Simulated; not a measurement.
# WSe₂: one atom moved over a plane, part 2 of 3

A grid of calculations on WSe₂ (P6_3/mmc, No. 194; 6 atoms in the cell), to see where the energy is lowest and how it rises around there.

DFT LDA+D3(BJ), scalar-relativistic, plane waves, PAW. The steps go on from the part before.

### 3 Full relaxation

Input file input.yaml:

```yaml
crystal:
  lattice:
    - [3.2899984505, 0.0, 0.0]
    - [-1.6449992252, 2.8492222365, 0.0]
    - [0.0, 0.0, 12.97]
  atoms:
    - { symbol: W, position: [0.3333333333, 0.6666666667, 0.25] }
    - { symbol: W, position: [0.6666666667, 0.3333333333, 0.75] }
    - { symbol: Se, position: [0.3333333333, 0.6666666667, 0.621] }
    - { symbol: Se, position: [0.6666666667, 0.3333333333, 0.121] }
    - { symbol: Se, position: [0.3333333333, 0.6666666667, 0.879] }
    - { symbol: Se, position: [0.6666666667, 0.3333333333, 0.379] }
basis:
  ecutwfc: 420
kpoints:
  mp_grid: { grid: [9, 9, 2] }
hamiltonian:
  xc: lda
  pseudopotentials: { kind: paw, paw: { folder: soft_1 } }
  dispersion: d3bj
scf:
  occupations: { method: gaussian, width: 0.02 }
output:
  forces: true
  stress: true
  eigenvalues: true
relax:
  adjacent_minimum: "off"
  f_tol: 0.005
  max_steps: 80
  cell: { stress_tol: 0.05 }
```

Started as:

```
> dft run input.yaml --threads 2 --pin off --max-ram 4096MiB --backend cpu --events-out ev --progress --plain --runs-dir out
```

Output:

```text
Warning: <dir> the record states the generating functional pbe (its physics header spells it `PBE`), which answers neither for hamiltonian.xc's functional nor for the lda family's — results may be inconsistent (PPs are generated against a specific XC)
Warning: <dir> the record states the generating functional pbe (its physics header spells it `PBE`), which answers neither for hamiltonian.xc's functional nor for the lda family's — results may be inconsistent (PPs are generated against a specific XC)
Warning: the engine holds no damping parameters fitted to this dispersion correction and functional, so the run takes those fitted to pbe (hamiltonian.dispersion, under Limitations)
Warning: RAYON_NUM_THREADS=2 ignored (pool sized by the plan → 2); use --threads N
Engine: dft, aarch64-unknown-linux-gnu
Pseudopotentials: kind: paw
Pseudopotential: W, paw, valence charge 14, recommended cutoff 420 eV (normal), <dir>
Pseudopotential: Se, paw, valence charge 16, recommended cutoff 420 eV (normal), <dir>
Functional definition: SPW92
  exchange = slater_x
  correlation = pw_c
Crystal: 6 atoms, lattice volume = 121.580 Å³
Basis set: ecut = 420 eV, 2419 PW (Γ)
Bands: 56, of which v1, the nominal top of the filled ones, is band 46 counted from 1 (45 counted from 0)
Symmetry: 24 space group operations
Space group: P63/mmc (ITA 194), of the structure as read, at distance tolerance 5.0e-5 Å
k-points: 24 of 162
Non-local potential: W, projectors of the file, l = 0: 3, l = 1: 2, l = 2: 2, l = 3: 1
Non-local potential: Se, projectors of the file, l = 0: 2, l = 1: 2, l = 2: 3, l = 3: 1
PAW form: soft (Blöchl's): semilocal exchange-correlation on the pseudo side does not see the compensation charge
PAW frozen core: W, regenerated for the run's functional, and the local potential with it (the file was generated under x = pbe(κ = 0.804, μ = 0.2195149727645171), c = pbe(β = 0.06672455060314922))
PAW frozen core: Se, regenerated for the run's functional, and the local potential with it (the file was generated under x = pbe(κ = 0.804, μ = 0.2195149727645171), c = pbe(β = 0.06672455060314922))
PAW one-centre angular grid: W, 590 points (default); XC on 64 Gauss nodes
PAW one-centre angular grid: Se, 590 points (default); XC on 64 Gauss nodes
Initial density: superposition of atomic densities (chi_scale 0.1, normalization cell, long waves kept (reshape's long-wave potential 0.04 eV rms))
Initial wavefunctions: pseudopotential atomic-orbital guess
Functional: x = slater, c = lda
SCF iter   1: F=—  HF=-41802.014066 eV  |F-HF|=—  |Δ(HF+E_count)|=         —  Δρ=3.59e-2  dr2=5.85e0  ethr=3.10e-3  ⟨swp⟩=6.5  Hψ=4823  notcnv=0
preconditioner: auto → Resta (q_TF=auto, 2.604 Å⁻¹)  ε∞=6.1  [insulator: Δε(μ)=0.849 eV  Ē_g=8.937 eV  σ=0.020 eV  W_gap=1.00  n_scr=40 (ndim 8)  ℏωp=20.2 eV  f_vac=0.022  D(μ)=0.00/eV (n_scr^D=0)  ε∞_Penn≈6.1]
SCF iter   2: F=—  HF=-41801.101806 eV  |F-HF|=—  |Δ(HF+E_count)|=   9.12e-1  Δρ=2.20e-2  dr2=8.10e-1  ethr=3.10e-3  ⟨swp⟩=2.7  Hψ=1897  notcnv=0  defer=58
SCF iter   3: F=—  HF=-41800.881201 eV  |F-HF|=—  |Δ(HF+E_count)|=   2.21e-1  Δρ=8.38e-3  dr2=2.59e-1  ethr=8.81e-4  ⟨swp⟩=2.2  Hψ=1815  notcnv=0  defer=58
SCF iter   4: F=—  HF=-41800.824333 eV  |F-HF|=—  |Δ(HF+E_count)|=   5.69e-2  Δρ=2.20e-3  dr2=7.64e-3  ethr=2.81e-4  ⟨swp⟩=2.3  Hψ=1823  notcnv=0  defer=58
SCF iter   5: F=—  HF=-41800.822842 eV  |F-HF|=—  |Δ(HF+E_count)|=   1.49e-3  Δρ=9.52e-4  dr2=1.69e-3  ethr=8.31e-6  ⟨swp⟩=2.0  Hψ=2625  notcnv=0  defer=58
SCF iter   6: F=—  HF=-41800.822620 eV  |F-HF|=—  |Δ(HF+E_count)|=   2.22e-4  Δρ=3.24e-4  dr2=1.34e-4  ethr=1.83e-6  ⟨swp⟩=2.0  Hψ=2491  notcnv=0  defer=58
SCF iter   7: F=—  HF=-41800.822658 eV  |F-HF|=—  |Δ(HF+E_count)|=   3.83e-5  Δρ=6.67e-5  dr2=5.91e-6  ethr=1.46e-7  ⟨swp⟩=2.0  Hψ=1636  notcnv=0  defer=58
SCF iter   8: F=—  HF=-41800.822662 eV  |F-HF|=—  |Δ(HF+E_count)|=   3.26e-6  Δρ=2.22e-5  dr2=5.18e-7  ethr=6.43e-9  ⟨swp⟩=2.0  Hψ=2380  notcnv=0  defer=58
SCF iter   9: F=-41800.822662 eV  HF=-41800.822662 eV  |F-HF|=2.66e-9  |Δ(HF+E_count)|=   3.32e-7  Δρ=5.76e-6  dr2=2.36e-8  ethr=1.09e-10  ⟨swp⟩=11.0  Hψ=5619  notcnv=0
SCF 1 converged in 9 iterations: F = -41800.822662 eV  dr2 = 2.36e-8
relax step   1: F+E_penalty+E_count = -41800.82266192 eV  Δ(F+E_penalty+E_count) = +0.000e0 eV  max|allowed force component| = 3.510e-1 eV/Å  Δτ_max = 0.0000 Å  P = -7.792 GPa  Ω = 121.580 Å³  (9 SCF iters, dr2 threshold 1.00e-7 eV, accepted)
Crystal: 6 atoms, lattice volume = 105.888 Å³
Basis set: ecut = 420 eV, 2033 PW (Γ)
Initial density: handed on by an earlier stage of this run
Initial wavefunctions: those handed on with the density
iter 1 solved again at ethr=7.30e-4 eV; its pass at ethr=3.10e-3 eV (dr2=6.72e-1 eV) is discarded
SCF iter   1: F=—  HF=-41801.087410 eV  |F-HF|=—  |Δ(HF+E_count)|=         —  Δρ=1.14e-2  dr2=6.74e-1  ethr=7.30e-4  ⟨swp⟩=1.7  Hψ=5924  notcnv=0
preconditioner: auto → Resta (q_TF=auto, 2.665 Å⁻¹)  ε∞=6.1  [insulator: Δε(μ)=0.875 eV  Ē_g=9.568 eV  σ=0.020 eV  W_gap=1.00  n_scr=40 (ndim 8)  ℏωp=21.7 eV  f_vac=0.008  D(μ)=0.00/eV (n_scr^D=0)  ε∞_Penn≈6.1]
SCF iter   2: F=—  HF=-41801.006306 eV  |F-HF|=—  |Δ(HF+E_count)|=   8.11e-2  Δρ=5.72e-3  dr2=1.74e-1  ethr=7.30e-4  ⟨swp⟩=2.0  Hψ=1582  notcnv=0
SCF iter   3: F=—  HF=-41800.978118 eV  |F-HF|=—  |Δ(HF+E_count)|=   2.82e-2  Δρ=1.15e-3  dr2=1.55e-3  ethr=1.89e-4  ⟨swp⟩=3.0  Hψ=1950  notcnv=0
SCF iter   4: F=—  HF=-41800.977813 eV  |F-HF|=—  |Δ(HF+E_count)|=   3.05e-4  Δρ=2.72e-4  dr2=5.36e-5  ethr=1.69e-6  ⟨swp⟩=2.0  Hψ=2580  notcnv=0  defer=3
SCF iter   5: F=—  HF=-41800.977752 eV  |F-HF|=—  |Δ(HF+E_count)|=   6.12e-5  Δρ=1.22e-4  dr2=1.33e-5  ethr=5.83e-8  ⟨swp⟩=2.0  Hψ=2399  notcnv=0  defer=3
SCF iter   6: F=—  HF=-41800.977753 eV  |F-HF|=—  |Δ(HF+E_count)|=   1.28e-6  Δρ=4.68e-5  dr2=3.09e-6  ethr=1.45e-8  ⟨swp⟩=2.0  Hψ=2338  notcnv=0  defer=3
SCF iter   7: F=-41800.977753 eV  HF=-41800.977753 eV  |F-HF|=1.06e-8  |Δ(HF+E_count)|=   2.13e-7  Δρ=1.11e-5  dr2=1.08e-7  ethr=6.52e-10  ⟨swp⟩=3.9  Hψ=5177  notcnv=0
SCF 2 converged in 7 iterations: F = -41800.977753 eV  dr2 = 1.08e-7
relax step   2: F+E_penalty+E_count = -41800.97775321 eV  Δ(F+E_penalty+E_count) = -1.551e-1 eV  max|allowed force component| = 3.734e-1 eV/Å  Δτ_max = 0.0829 Å  P = +6.121 GPa  Ω = 105.888 Å³  energy of the carried Pulay correction = +3.933e-3 eV  (7 SCF iters, dr2 threshold 6.00e-7 eV, accepted)
Crystal: 6 atoms, lattice volume = 107.695 Å³
Basis set: ecut = 420 eV, 2153 PW (Γ)
iter 1 solved again at ethr=9.19e-5 eV; its pass at ethr=3.10e-3 eV (dr2=8.45e-2 eV) is discarded
SCF iter   1: F=—  HF=-41801.104136 eV  |F-HF|=—  |Δ(HF+E_count)|=         —  Δρ=5.92e-3  dr2=8.49e-2  ethr=9.19e-5  ⟨swp⟩=2.0  Hψ=7169  notcnv=0
preconditioner: auto → Resta (q_TF=auto, 2.658 Å⁻¹)  ε∞=6.2  [insulator: Δε(μ)=0.674 eV  Ē_g=9.379 eV  σ=0.020 eV  W_gap=1.00  n_scr=40 (ndim 8)  ℏωp=21.5 eV  f_vac=0.007  D(μ)=0.00/eV (n_scr^D=0)  ε∞_Penn≈6.2]
SCF iter   2: F=—  HF=-41801.093432 eV  |F-HF|=—  |Δ(HF+E_count)|=   1.07e-2  Δρ=3.23e-3  dr2=2.72e-2  ethr=9.19e-5  ⟨swp⟩=2.0  Hψ=1582  notcnv=0
SCF iter   3: F=—  HF=-41801.089084 eV  |F-HF|=—  |Δ(HF+E_count)|=   4.35e-3  Δρ=5.03e-4  dr2=1.74e-4  ethr=2.95e-5  ⟨swp⟩=2.9  Hψ=1945  notcnv=0
SCF iter   4: F=—  HF=-41801.089106 eV  |F-HF|=—  |Δ(HF+E_count)|=   2.12e-5  Δρ=1.90e-4  dr2=3.33e-5  ethr=1.89e-7  ⟨swp⟩=2.0  Hψ=2422  notcnv=0
SCF iter   5: F=—  HF=-41801.089079 eV  |F-HF|=—  |Δ(HF+E_count)|=   2.63e-5  Δρ=5.66e-5  dr2=5.19e-6  ethr=3.62e-8  ⟨swp⟩=2.0  Hψ=2405  notcnv=0
SCF iter   6: F=—  HF=-41801.089079 eV  |F-HF|=—  |Δ(HF+E_count)|=   1.65e-7  Δρ=1.75e-5  dr2=7.46e-7  ethr=5.64e-9  ⟨swp⟩=2.9  Hψ=2414  notcnv=0
SCF iter   7: F=-41801.089079 eV  HF=-41801.089079 eV  |F-HF|=8.88e-10  |Δ(HF+E_count)|=   4.59e-8  Δρ=4.38e-6  dr2=1.79e-8  ethr=6.52e-10  ⟨swp⟩=4.1  Hψ=4424  notcnv=0
SCF 3 converged in 7 iterations: F = -41801.089079 eV  dr2 = 1.79e-8
relax step   3: F+E_penalty+E_count = -41801.08907938 eV  Δ(F+E_penalty+E_count) = -1.113e-1 eV  max|allowed force component| = 2.277e-1 eV/Å  Δτ_max = 0.0493 Å  P = -0.393 GPa  Ω = 107.695 Å³  energy of the carried Pulay correction = +3.452e-3 eV  (7 SCF iters, dr2 threshold 6.00e-7 eV, accepted)
[... 12 lines left out ...]
relax step   4: F+E_penalty+E_count = -41801.09854393 eV  Δ(F+E_penalty+E_count) = -9.465e-3 eV  max|allowed force component| = 1.237e-2 eV/Å  Δτ_max = 0.0455 Å  P = -0.934 GPa  Ω = 110.330 Å³  energy of the carried Pulay correction = +2.765e-3 eV  (7 SCF iters, dr2 threshold 6.00e-7 eV, accepted)
[... 10 lines left out ...]
relax step   5: F+E_penalty+E_count = -41801.09753480 eV  Δ(F+E_penalty+E_count) = +1.009e-3 eV  max|allowed force component| = 2.173e-1 eV/Å  Δτ_max = 0.0109 Å  P = +1.281 GPa  Ω = 108.471 Å³  energy of the carried Pulay correction = +3.249e-3 eV  (6 SCF iters, dr2 threshold 6.00e-7 eV, rejected (line search))
[... 12 lines left out ...]
relax step   6: F+E_penalty+E_count = -41801.10323865 eV  Δ(F+E_penalty+E_count) = -4.695e-3 eV  max|allowed force component| = 1.475e-3 eV/Å  Δτ_max = 0.0120 Å  P = -0.166 GPa  Ω = 109.191 Å³  energy of the carried Pulay correction = +3.061e-3 eV  (8 SCF iters, accepted)
[... 9 lines left out ...]
relax step   7: F+E_penalty+E_count = -41801.10343758 eV  Δ(F+E_penalty+E_count) = -1.989e-4 eV  max|allowed force component| = 1.258e-4 eV/Å  Δτ_max = 0.0024 Å  P = -0.003 GPa  Ω = 108.960 Å³  energy of the carried Pulay correction = +3.121e-3 eV  (5 SCF iters, dr2 threshold 1.24e-7 eV, accepted)
Initial wavefunctions: pseudopotential atomic-orbital guess (no wavefunctions were taken with the density)
iter 1 solved again at ethr=1.45e-7 eV; its pass at ethr=3.10e-3 eV (dr2=1.34e-4 eV) is discarded
SCF iter   1: F=—  HF=-41801.100645 eV  |F-HF|=—  |Δ(HF+E_count)|=         —  Δρ=1.50e-4  dr2=4.27e-6  ethr=1.45e-7  ⟨swp⟩=3.2  Hψ=8044  notcnv=0
preconditioner: auto → Resta (q_TF=auto, 2.652 Å⁻¹)  ε∞=6.2  [insulator: Δε(μ)=0.744 eV  Ē_g=9.361 eV  σ=0.020 eV  W_gap=1.00  n_scr=40 (ndim 8)  ℏωp=21.3 eV  f_vac=0.013  D(μ)=0.00/eV (n_scr^D=0)  ε∞_Penn≈6.2]
SCF iter   2: F=—  HF=-41801.100647 eV  |F-HF|=—  |Δ(HF+E_count)|=   1.25e-6  Δρ=8.35e-5  dr2=1.68e-6  ethr=4.64e-9  ⟨swp⟩=2.0  Hψ=2089  notcnv=0
SCF iter   3: F=—  HF=-41801.100647 eV  |F-HF|=—  |Δ(HF+E_count)|=   1.40e-7  Δρ=1.76e-5  dr2=2.28e-7  ethr=1.82e-9  ⟨swp⟩=2.2  Hψ=2428  notcnv=0
SCF iter   4: F=—  HF=-41801.100647 eV  |F-HF|=—  |Δ(HF+E_count)|=   7.74e-8  Δρ=3.57e-6  dr2=1.77e-8  ethr=2.48e-10  ⟨swp⟩=2.0  Hψ=2395  notcnv=0
SCF iter   5: F=—  HF=-41801.100647 eV  |F-HF|=—  |Δ(HF+E_count)|=   1.31e-9  Δρ=1.47e-6  dr2=1.22e-9  ethr=1.93e-11  ⟨swp⟩=2.3  Hψ=1826  notcnv=0
SCF iter   6: F=-41801.100647 eV  HF=-41801.100647 eV  |F-HF|=2.91e-11  |Δ(HF+E_count)|=  6.98e-10  Δρ=2.13e-7  dr2=2.71e-11  ethr=1.00e-12  ⟨swp⟩=3.1  Hψ=6091  notcnv=0
SCF 8 converged in 6 iterations: F = -41801.100647 eV  dr2 = 2.71e-11
relax step   8: F+E_penalty+E_count = -41801.10064680 eV  Δ(F+E_penalty+E_count) = +2.791e-3 eV  max|allowed force component| = 6.384e-4 eV/Å  Δτ_max = 0.0000 Å  P = -0.010 GPa  Ω = 108.960 Å³  stress off target by 1.50e-2 GPa  SCF on the basis re-selected at this cell (its energy is not comparable with the rows above)  (6 SCF iters)
basis re-selected at this cell: Δ(F+E_penalty+E_count) = +2.791e-3 eV, ΔP = -0.007 GPa vs the last step (what re-selecting the basis moved, of the pressure what is left beyond the Pulay correction that the steps carried, after the strain that the cell walked since its last selection, with what the two solves' SCF thresholds leave and, on support functions, any second-order correction that the steps lacked; it is no measure of the basis error at this ecutwfc). This SCF's stress stands 1.50e-2 GPa from its target on what of the cell is left free (relax.cell.stress_tol is 5.00e-2 GPa) and its largest allowed force component is 6.38e-4 eV/Å (relax.f_tol is 5.00e-3 eV/Å): within both
SCF converged after 6 iterations
Free energy (F): -41801.100647 eV
Harris-Foulkes:  -41801.100647 eV  (|F-HF|=2.91e-11)
Internal energy: -41801.100647 eV  (E = F + TS)
E sigma→0 (E₀):  -41801.100647 eV
Fermi energy:    14.785845 eV
--- Per-component energies (eV) ---
  E_band       = -1575.700637
  E_kinetic    = 1302.539361
  E_local      = -11045.369463  (includes V_loc(G=0)·N_el)
  E_nonlocal   = -1439.915726
  E_hartree    = 5776.049305
  E_xc         = -877.255351
  E_vxc        = -833.708741  (∫ρ·V_xc dr)
  E_paw        = -24832.152866  (= ΣΔE_a)
  E_vpaw       = -1111.343509  (= ΣTr[D̂ρ^β])
  E_aug_tail   = -0.001159  (compensation charges beyond the density's cutoff)
  E_ewald      = -10691.298814
  E_disp       = -3.131872  (pairwise vdW)
  E_core_change = 9.435938  (= ΣΔE_core)
  E_smearing   = -0.000000  (= −TS)
  E_closure    = -0.000000  (closes the sum)
  Σ components = -41801.100647   (vs F -41801.100647, Δ=0.00e0)
--- Forces (eV/Å), atoms counted from 1 ---
  atom   1  W      0.00000000     0.00000000    -0.00000000
  atom   2  W     -0.00000000    -0.00000000     0.00000000
  atom   3  Se     0.00000000     0.00000000    -0.00063836
  atom   4  Se    -0.00000000     0.00000000    -0.00063836
  atom   5  Se     0.00000000    -0.00000000     0.00063836
  atom   6  Se    -0.00000000    -0.00000000     0.00063836
  max |Σ_I F_I| component: 2.31e-17 eV/Å
--- Stress (GPa, compression-positive) ---
       -0.007375       0.000000       0.000000
       -0.000000      -0.007375      -0.000000
        0.000000      -0.000000      -0.015027
  P = ⅓ Tr σ = -0.0099 GPa (-0.099 kbar)
--- Band table (eV; the first three rows and the last of 24) ---
  k-point 0: bands = ["-59.8873", "-59.8873", "-33.7769", "-33.7769", "-33.7766", "-33.7766", "-33.7761", "-33.7761", "-33.7759", "-33.7759", "-33.7538", "-33.7538", "-33.7525", "-33.7525", "-33.7524", "-33.7524", "-33.7512", "-33.7512", "-33.7443", "-33.7437", "-33.7421", "-33.7415", "-24.2026", "-24.2025", "-23.9877", "-23.9877", "-23.9876", "-23.9876", "-1.5897", "-1.0599", "-0.4473", "0.4164", "6.4454", "8.2167", "10.0099", "11.5734", "11.5734", "11.6083", "11.6083", "12.7531", "12.7531", "12.8198", "12.8711", "12.8711", "13.7286", "14.4147", "17.0563", "17.0563", "17.0569", "17.0569", "17.1611", "17.1611", "17.4923", "17.4923", "19.2465", "19.8388"]
  k-point 1: bands = ["-59.8873", "-59.8873", "-33.7768", "-33.7768", "-33.7768", "-33.7768", "-33.7760", "-33.7760", "-33.7760", "-33.7760", "-33.7534", "-33.7534", "-33.7534", "-33.7534", "-33.7516", "-33.7516", "-33.7516", "-33.7516", "-33.7441", "-33.7441", "-33.7417", "-33.7417", "-24.2026", "-24.2026", "-23.9876", "-23.9876", "-23.9876", "-23.9876", "-1.3993", "-1.3993", "0.0494", "0.0494", "7.1345", "7.1345", "11.4303", "11.4303", "11.5902", "11.5902", "11.5902", "11.5902", "12.8120", "12.8120", "12.8120", "12.8120", "14.2452", "14.2452", "17.0391", "17.0391", "17.0391", "17.0391", "17.3424", "17.3424", "17.3424", "17.3424", "19.5785", "19.5785"]
  k-point 2: bands = ["-59.8855", "-59.8855", "-33.7768", "-33.7765", "-33.7763", "-33.7762", "-33.7760", "-33.7759", "-33.7754", "-33.7752", "-33.7539", "-33.7539", "-33.7529", "-33.7526", "-33.7526", "-33.7525", "-33.7516", "-33.7512", "-33.7440", "-33.7434", "-33.7417", "-33.7411", "-24.1948", "-24.1947", "-24.0250", "-24.0250", "-23.9962", "-23.9962", "-1.3831", "-0.8551", "-0.3239", "0.5035", "6.7069", "8.4757", "9.8470", "10.9813", "11.0599", "11.7614", "11.8224", "12.0188", "12.4092", "12.5497", "12.7140", "12.8961", "13.7370", "13.9827", "16.5844", "16.7606", "16.7692", "16.8665", "16.9160", "17.2785", "17.3034", "17.5578", "20.2519", "20.7360"]
  k-point 23: bands = ["-59.8704", "-59.8704", "-33.7747", "-33.7747", "-33.7729", "-33.7729", "-33.7726", "-33.7726", "-33.7724", "-33.7724", "-33.7559", "-33.7559", "-33.7545", "-33.7545", "-33.7532", "-33.7532", "-33.7532", "-33.7532", "-33.7409", "-33.7409", "-33.7383", "-33.7383", "-24.2217", "-24.2217", "-24.1876", "-24.1876", "-24.1275", "-24.1275", "1.3124", "1.3124", "1.3187", "1.3187", "8.1004", "8.1004", "8.2570", "8.2570", "9.3015", "9.3015", "9.4636", "9.4636", "10.9418", "10.9418", "11.3411", "11.3411", "13.8136", "13.8136", "15.8194", "15.8194", "16.5269", "16.5269", "17.6229", "17.6229", "18.7805", "18.7805", "20.9778", "20.9778"]
--- Relaxed structure (7 steps of the walk, 6 accepted, 1 SCFs on fresh bases) ---
  F+E_penalty+E_count = -41801.10064680 eV   max|allowed force component| = 6.384e-4 eV/Å   (the final SCF, on the basis selected at the relaxed cell)
  cell:  # Å, volume = 108.9603 Å³
    - [3.2076660709521554, -2.81451842059349e-11, 2.387530636639187e-33]
    - [-1.6038330354517034, 2.7779203043160567, -1.784525942198019e-33]
    - [8.109657755832199e-33, -1.34460646728824e-33, 12.228112309611747]
  atoms:
    - { symbol: W, position: [0.33333333333333326, 0.6666666666666666, 0.24999999999999994] }
    - { symbol: W, position: [0.6666666666666666, 0.3333333333333333, 0.7499999999999999] }
    - { symbol: Se, position: [0.33333333333333326, 0.6666666666666666, 0.6131927308127733] }
    - { symbol: Se, position: [0.6666666666666666, 0.3333333333333333, 0.11319273081277331] }
    - { symbol: Se, position: [0.33333333333333326, 0.6666666666666666, 0.8868072691872265] }
    - { symbol: Se, position: [0.6666666666666666, 0.3333333333333333, 0.3868072691872265] }
```

Run time: 76 s. Hardware: 2 threads of Arm Neoverse N1, shared host; peak memory 0.46 GiB.

Relaxation path:

```csv
step,E - E(step 1) (eV/cell),largest force component (eV/Å),pressure (GPa),volume (Å³)
1,0.0000,0.3510,-7.79,121.58
2,-0.1551,0.3734,6.12,105.89
3,-0.2664,0.2277,-0.39,107.70
4,-0.2759,0.0124,-0.93,110.33
5,-0.2749,0.2173,1.28,108.47
6,-0.2806,0.0015,-0.17,109.19
7,-0.2808,0.0001,0.00,108.96
8,-0.2780,0.0006,-0.01,108.96
```

Step 1 is the start. Step 8 repeats the geometry before it on a plane-wave basis chosen anew for that cell, so its energy need not be comparable with the rows above. Step 5 was tried and not accepted.

|  | before | after | change |
| --- | --- | --- | --- |
| a (Å) | 3.290 | 3.208 | -2.5 % |
| b (Å) | 3.290 | 3.208 | -2.5 % |
| c (Å) | 12.970 | 12.228 | -5.7 % |
| volume (Å³/atom) | 20.26 | 18.16 | -10.4 % |
| shortest distance (Å) | 2.531 | 2.496 | -1.4 % |
| space group (0.01 Å) | P6_3/mmc | P6_3/mmc | same |

The run keeps the 24 symmetry operations of the start, so it could not have lowered the symmetry.

[end of part 2 of 3]
